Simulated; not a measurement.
# C6H15N: single points with varied inputs, part 2 of 2

Gaussian basis; the settings change from run to run. Earlier steps stand in the parts before.

## (7) B3LYP5/def2-TZVPP

Set apart from the defaults: a grid of angular degree 11, finite nuclei.

in.yaml

```yaml
crystal:
  periodic: [false, false, false]
  atoms:
    - {symbol: C, position_ang: [-2.213135, -0.949748, 2.365431]}
    - {symbol: C, position_ang: [-1.394457, -0.092792, 1.415471]}
    - {symbol: C, position_ang: [-0.891630, -0.871900, 0.209511]}
    - {symbol: C, position_ang: [-0.133073, -0.036798, -0.813559]}
    - {symbol: C, position_ang: [1.178796, 0.540364, -0.306615]}
    - {symbol: C, position_ang: [1.955227, 1.323657, -1.361686]}
    - {symbol: N, position_ang: [2.425184, 0.578621, -2.517048]}
    - {symbol: H, position_ang: [-1.622327, -1.787398, 2.747360]}
    - {symbol: H, position_ang: [-2.566588, -0.374611, 3.224372]}
    - {symbol: H, position_ang: [-3.089195, -1.369178, 1.862365]}
    - {symbol: H, position_ang: [-0.548850, 0.341786, 1.958141]}
    - {symbol: H, position_ang: [-1.999281, 0.753457, 1.067612]}
    - {symbol: H, position_ang: [-1.749175, -1.345742, -0.282617]}
    - {symbol: H, position_ang: [-0.250146, -1.693626, 0.553223]}
    - {symbol: H, position_ang: [-0.776124, 0.782734, -1.160671]}
    - {symbol: H, position_ang: [0.065288, -0.661577, -1.691739]}
    - {symbol: H, position_ang: [0.990378, 1.204701, 0.543960]}
    - {symbol: H, position_ang: [1.811573, -0.273076, 0.073780]}
    - {symbol: H, position_ang: [2.825934, 1.790568, -0.890322]}
    - {symbol: H, position_ang: [1.333257, 2.148244, -1.728413]}
    - {symbol: H, position_ang: [2.999033, -0.204140, -2.226179]}
    - {symbol: H, position_ang: [1.649324, 0.196450, -3.042399]}
basis:
  gaussian: {orbitals: def2-TZVPP, final_grid: {core_spheres: 5, valence_spheres: 4, degree: 11}, nuclear_model: gaussian}
hamiltonian: {xc: {name: B3LYP5}}
output: {forces: true}
```

Launch:

```sh
$ dft run in.yaml --threads 2 --pin off --events-out ev --progress --plain --max-ram 22528MiB --backend cuda --devices 0, --max-vram 18GiB
```

What it wrote (excerpt; [...] marks lines left out):

```text
Functional definition: B3LYP5
  name "B3LYP5"
  cite "Stephens, Devlin, Chabalowski & Frisch, J. Phys. Chem. 98, 11623 (1994) doi:10.1021/j100096a001"
  cite "Becke, Phys. Rev. A 38, 3098 (1988) doi:10.1103/PhysRevA.38.3098"
  cite "Lee, Yang & Parr, Phys. Rev. B 37, 785 (1988) doi:10.1103/PhysRevB.37.785"
  cite "Vosko, Wilk & Nusair, Can. J. Phys. 58, 1200 (1980) doi:10.1139/p80-159"
[...]
2120 factors; their error is unknown
[...]
mean field -7954.98818412 eV, -292.3404236818 hartree, gradient 2.0e-5 eV, S^2 0.000000; 0 other end points of the search recorded, 0 dependent functions left out
[...]
reference -7954.98835785 eV, -292.3404300662 hartree; 29, 29 occupied and 398, 398 virtual orbitals, 2120 factors
Total energy: -7954.98835785 eV, -292.3404300662 hartree
Atom 0 at    -2.213135    -0.949748     2.365431 Å, force    -0.293931    -0.217772     0.146615 eV/Å
[...]
Atom 12 at    -1.749175    -1.345742    -0.282617 Å, force     0.056639     0.012921     0.051786 eV/Å
Atom 13 at    -0.250146    -1.693626     0.553223 Å, force     0.078442     0.026786     0.015604 eV/Å
Atom 14 at    -0.776124     0.782734    -1.160671 Å, force     0.039545    -0.015908    -0.042916 eV/Å
Atom 15 at     0.065288    -0.661577    -1.691739 Å, force    -0.056813    -0.047573    -0.007993 eV/Å
Atom 16 at     0.990378     1.204701     0.543960 Å, force     0.039318     0.024077     0.026642 eV/Å
Atom 17 at     1.811573    -0.273076     0.073780 Å, force    -0.018255     0.022242     0.005880 eV/Å
Atom 18 at     2.825934     1.790568    -0.890322 Å, force    -0.044219    -0.030761    -0.058650 eV/Å
Atom 19 at     1.333257     2.148244    -1.728413 Å, force    -0.049259    -0.045836    -0.007622 eV/Å
Atom 20 at     2.999033    -0.204140    -2.226179 Å, force     0.126634    -0.006875    -0.107451 eV/Å
Atom 21 at     1.649324     0.196450    -3.042399 Å, force     0.077961    -0.042899     0.030600 eV/Å
Dipole moment:    -0.142101    -0.161289     0.155174 e Å
```

Wall time 3.8 s (1 × H100 (card shared with other runs) with 2 threads of AMD EPYC 7R13, shared host); peak host memory 0.94 GiB.

Largest force 0.482 eV/Å, dipole 1.27 D.

## (8) revPBE0/def2-mTZVP

This run has density fitting with cc-pVTZ-jkfit, D3(BJ) dispersion, high accuracy, the search for lower states set to light.

in.yaml, as its differences from that of step 7:

```diff
@@ -26,4 +26,6 @@
 basis:
-  gaussian: {orbitals: def2-TZVPP, final_grid: {core_spheres: 5, valence_spheres: 4, degree: 11}, nuclear_model: gaussian}
-hamiltonian: {xc: {name: B3LYP5}}
+  gaussian: {orbitals: def2-mTZVP, fitting: {mean_field: cc-pVTZ-jkfit}}
+hamiltonian: {xc: {name: revPBE0}, dispersion: d3bj}
+accuracy: high
+scf: {lower_state_search: light}
 output: {forces: true}
```

Launch:

```sh
$ dft run in.yaml --threads 2 --pin off --events-out ev --progress --plain --max-ram 22528MiB --backend cpu
```

What it wrote (excerpt; [...] marks lines left out):

```text
Functional definition: revPBE0
  name "revPBE0"
  cite "Zhang & Yang, Phys. Rev. Lett. 80, 890 (1998) doi:10.1103/PhysRevLett.80.890"
  cite "Adamo & Barone, J. Chem. Phys. 110, 6158 (1999) doi:10.1063/1.478522"
  cite "Perdew, Burke & Ernzerhof, Phys. Rev. Lett. 77, 3865 (1996) doi:10.1103/PhysRevLett.77.3865"
[...]
1003 factors; integrals over basis functions are off by at most 1.1e-1 eV
[...]
mean field -7955.94174802 eV, -292.3754665088 hartree, gradient 2.2e-8 eV, S^2 0.000000; 0 other end points of the search recorded, 0 dependent functions left out
[...]
reference -7955.94175301 eV, -292.3754666920 hartree; 29, 29 occupied and 149, 149 virtual orbitals, 1003 factors
Total energy: -7956.97656163 eV, -292.4134952074 hartree
Atom 0 at    -2.213135    -0.949748     2.365431 Å, force    -0.044365    -0.053597     0.045477 eV/Å
[...]
Atom 12 at    -1.749175    -1.345742    -0.282617 Å, force    -0.000450    -0.002063    -0.005871 eV/Å
Atom 13 at    -0.250146    -1.693626     0.553223 Å, force    -0.003519     0.002140    -0.004064 eV/Å
Atom 14 at    -0.776124     0.782734    -1.160671 Å, force     0.004164    -0.004400    -0.004362 eV/Å
Atom 15 at     0.065288    -0.661577    -1.691739 Å, force    -0.005416    -0.005606     0.003130 eV/Å
Atom 16 at     0.990378     1.204701     0.543960 Å, force     0.000690    -0.004103    -0.006011 eV/Å
Atom 17 at     1.811573    -0.273076     0.073780 Å, force    -0.004114     0.001354     0.004558 eV/Å
Atom 18 at     2.825934     1.790568    -0.890322 Å, force     0.003194     0.005715     0.000618 eV/Å
Atom 19 at     1.333257     2.148244    -1.728413 Å, force     0.006306     0.000154     0.005915 eV/Å
Atom 20 at     2.999033    -0.204140    -2.226179 Å, force     0.009278    -0.080974     0.058816 eV/Å
Atom 21 at     1.649324     0.196450    -3.042399 Å, force    -0.074000    -0.041882    -0.000950 eV/Å
Dipole moment:    -0.158457    -0.185227     0.172919 e Å
```

It took 9.1 s on 2 threads of AMD EPYC 7R13, shared host; peak memory 0.47 GiB.

Largest force 0.259 eV/Å, dipole 1.44 D.

## (9) wB97X-V/def2-TZVP

in.yaml, as its differences from that of step 8:

```diff
@@ -26,6 +26,3 @@
 basis:
-  gaussian: {orbitals: def2-mTZVP, fitting: {mean_field: cc-pVTZ-jkfit}}
-hamiltonian: {xc: {name: revPBE0}, dispersion: d3bj}
-accuracy: high
-scf: {lower_state_search: light}
-output: {forces: true}
+  gaussian: {orbitals: def2-TZVP}
+hamiltonian: {xc: {name: wB97X-V}}
```

Launch:

```sh
$ dft run in.yaml --threads 2 --pin off --events-out ev --progress --plain --max-ram 22528MiB --backend cuda --devices 0, --max-vram 18GiB
```

What it wrote (excerpt; [...] marks lines left out):

```text
Functional definition: wB97X-V
  name "wB97X-V"
  cite "Mardirossian & Head-Gordon, Phys. Chem. Chem. Phys. 16, 9904 (2014) doi:10.1039/C3CP54374A"
  cite "Becke, J. Chem. Phys. 107, 8554 (1997) doi:10.1063/1.475007"
  cite "Vydrov & Van Voorhis, J. Chem. Phys. 133, 244103 (2010) doi:10.1063/1.3521275"
[...]
      + integral(e_c_pw_opposite_spin*poly(b97_u_opposite, cos0, cos1)) + vv10(b, c)
1895 factors; their error is unknown
577 factors; integrals over basis functions are off by at most 8.3e-6 eV
[...]
mean field -7957.95122984 eV, -292.4493136035 hartree, gradient 4.2e-5 eV, S^2 0.000000; 0 other end points of the search recorded, 0 dependent functions left out
reference -7957.95122725 eV, -292.4493135084 hartree; 29, 29 occupied and 278, 278 virtual orbitals, 1895 factors
Total energy: -7957.95122725 eV, -292.4493135084 hartree
```

Run time: 2.8 s. Hardware: 1 × H100 (card shared with other runs) with 2 threads of AMD EPYC 7R13, shared host; peak host memory 0.96 GiB.

## (10) wB97X/6-31G*

Options: atoms shaken by 0.08 Å, relativity set to scalar, high accuracy.

in.yaml

```yaml
crystal:
  periodic: [false, false, false]
  atoms:
    - {symbol: C, position_ang: [-2.115792, -0.865840, 2.270645]}
    - {symbol: C, position_ang: [-1.505317, -0.047270, 1.507752]}
    - {symbol: C, position_ang: [-0.936148, -0.934421, 0.177736]}
    - {symbol: C, position_ang: [0.001640, -0.060396, -0.981976]}
    - {symbol: C, position_ang: [1.118818, 0.524083, -0.325021]}
    - {symbol: C, position_ang: [1.930735, 1.432191, -1.398991]}
    - {symbol: N, position_ang: [2.345185, 0.469717, -2.468066]}
    - {symbol: H, position_ang: [-1.534573, -1.778509, 2.826920]}
    - {symbol: H, position_ang: [-2.674014, -0.424978, 3.385375]}
    - {symbol: H, position_ang: [-3.071620, -1.393748, 1.876315]}
    - {symbol: H, position_ang: [-0.545506, 0.366718, 1.999773]}
    - {symbol: H, position_ang: [-2.016369, 0.804228, 1.066237]}
    - {symbol: H, position_ang: [-1.795548, -1.402824, -0.229734]}
    - {symbol: H, position_ang: [-0.217856, -1.609061, 0.549940]}
    - {symbol: H, position_ang: [-0.848351, 0.723428, -1.000354]}
    - {symbol: H, position_ang: [-0.002059, -0.570926, -1.708138]}
    - {symbol: H, position_ang: [1.007046, 1.134290, 0.578828]}
    - {symbol: H, position_ang: [1.907169, -0.195798, -0.205362]}
    - {symbol: H, position_ang: [2.875580, 1.789609, -0.823769]}
    - {symbol: H, position_ang: [1.326695, 2.126291, -1.629475]}
    - {symbol: H, position_ang: [2.941571, -0.209064, -2.172272]}
    - {symbol: H, position_ang: [1.616132, 0.226106, -3.063367]}
basis:
  gaussian: {orbitals: "6-31G*"}
hamiltonian: {xc: {name: wB97X}, pseudopotentials: {relativity: scalar}}
accuracy: high
output: {forces: true}
```

Launch:

```sh
$ dft run in.yaml --threads 2 --pin off --events-out ev --progress --plain --max-ram 22528MiB --backend cpu
```

What it wrote (excerpt; [...] marks lines left out):

```text
Functional definition: wB97X
  name "wB97X"
  cite "Chai & Head-Gordon, J. Chem. Phys. 128, 084106 (2008) doi:10.1063/1.2834918"
  cite "Becke, J. Chem. Phys. 107, 8554 (1997) doi:10.1063/1.475007"
[...]
  # The coefficients of nought are those of the uniform gas.
[...]
      + exact_x_lr(omega)
[...]
      + integral(e_c_pw_opposite_spin*poly(b97_u_opposite, 1, cos1, cos2, cos3, cos4))
3435 factors; integrals over basis functions are off by at most 3.1e-8 eV
548 factors; integrals over basis functions are off by at most 2.3e-9 eV
[...]
mean field -7951.85564460 eV, -292.2253049778 hartree, gradient 5.5e-8 eV, S^2 0.000000; 0 other end points of the search recorded, 0 dependent functions left out
[...]
reference -7951.85564161 eV, -292.2253048679 hartree; 29, 29 occupied and 106, 106 virtual orbitals, 3435 factors
Total energy: -7951.85564161 eV, -292.2253048679 hartree
[...]
Atom 12 at    -1.795548    -1.402824    -0.229734 Å, force    -0.786309    -0.678254    -0.807312 eV/Å
Atom 13 at    -0.217856    -1.609061     0.549940 Å, force     0.547207    -1.555786     0.830350 eV/Å
Atom 14 at    -0.848351     0.723428    -1.000354 Å, force     1.462427    -0.467709    -1.304165 eV/Å
Atom 15 at    -0.002059    -0.570926    -1.708138 Å, force     0.868175    -7.241230   -10.853066 eV/Å
Atom 16 at     1.007046     1.134290     0.578828 Å, force    -0.659118    -0.460305     0.046114 eV/Å
Atom 17 at     1.907169    -0.195798    -0.205362 Å, force     0.279931    -0.919041     1.107389 eV/Å
Atom 18 at     2.875580     1.789609    -0.823769 Å, force    -1.531196    -0.154981    -1.307982 eV/Å
Atom 19 at     1.326695     2.126291    -1.629475 Å, force    -4.227728     5.827841    -2.825731 eV/Å
Atom 20 at     2.941571    -0.209064    -2.172272 Å, force     1.673756    -2.509510     0.970745 eV/Å
Atom 21 at     1.616132     0.226106    -3.063367 Å, force    -1.208362    -0.903855    -1.059842 eV/Å
Dipole moment:    -0.083833    -0.124718     0.028180 e Å
```

It took 35 s on 2 threads of AMD EPYC 7R13, shared host; peak memory 1.2 GiB.

Largest force 18.481 eV/Å, dipole 0.73 D.

## (11) All runs side by side

```
             level  charge  multiplicity  geometry  functions  energy (eV)   time
       SVWN5/6-31G       0             1   relaxed         93    -7881.006  1.2 s
     PBE/def2-SVPD      -1             2   relaxed        260    -7939.240   44 s
   r2SCANh/cc-pVDZ       0             1   relaxed        173    -7952.282    6 s
  wB97X/def2-TZVPP       0             3   relaxed        427    -7951.717   36 s
       HSE06/6-31G       0             1   relaxed         93    -7944.755  3.8 s
 B3LYP5/def2-TZVPP       0             1   relaxed        427    -7954.988  3.8 s
revPBE0/def2-mTZVP       0             1   relaxed        178    -7956.977  9.1 s
 wB97X-V/def2-TZVP       0             1   relaxed        307    -7957.951  2.8 s
      wB97X/6-31G*       0             1    shaken        135    -7951.856   35 s
```

## (12) Outcome

The summary covers parts 1 to 2.

| quantity | value |
| --- | --- |
| runs | 9 |
| quickest | SVWN5/6-31G, 1.2 s |
| slowest | PBE/def2-SVPD, 44 s |
| spread of total energies, same state and geometry | 76.9 eV |
| dipole, same state and geometry | 1.27 to 1.73 D |

In words: Run time spans a factor of 36, from SVWN5/6-31G to PBE/def2-SVPD. The jobs differ in tasks and options as well as level. The totals spread over 77 eV; they can't be compared across methods or bases. At the PBE0-D4/def2-TZVP geometry and in the same state, the sound runs without point charges leave forces up to 0.60 eV/Å (HSE06/6-31G), against 18.5 eV/Å where the atoms were moved. At that geometry and state the dipole changes by 36 % between the lowest and highest value.
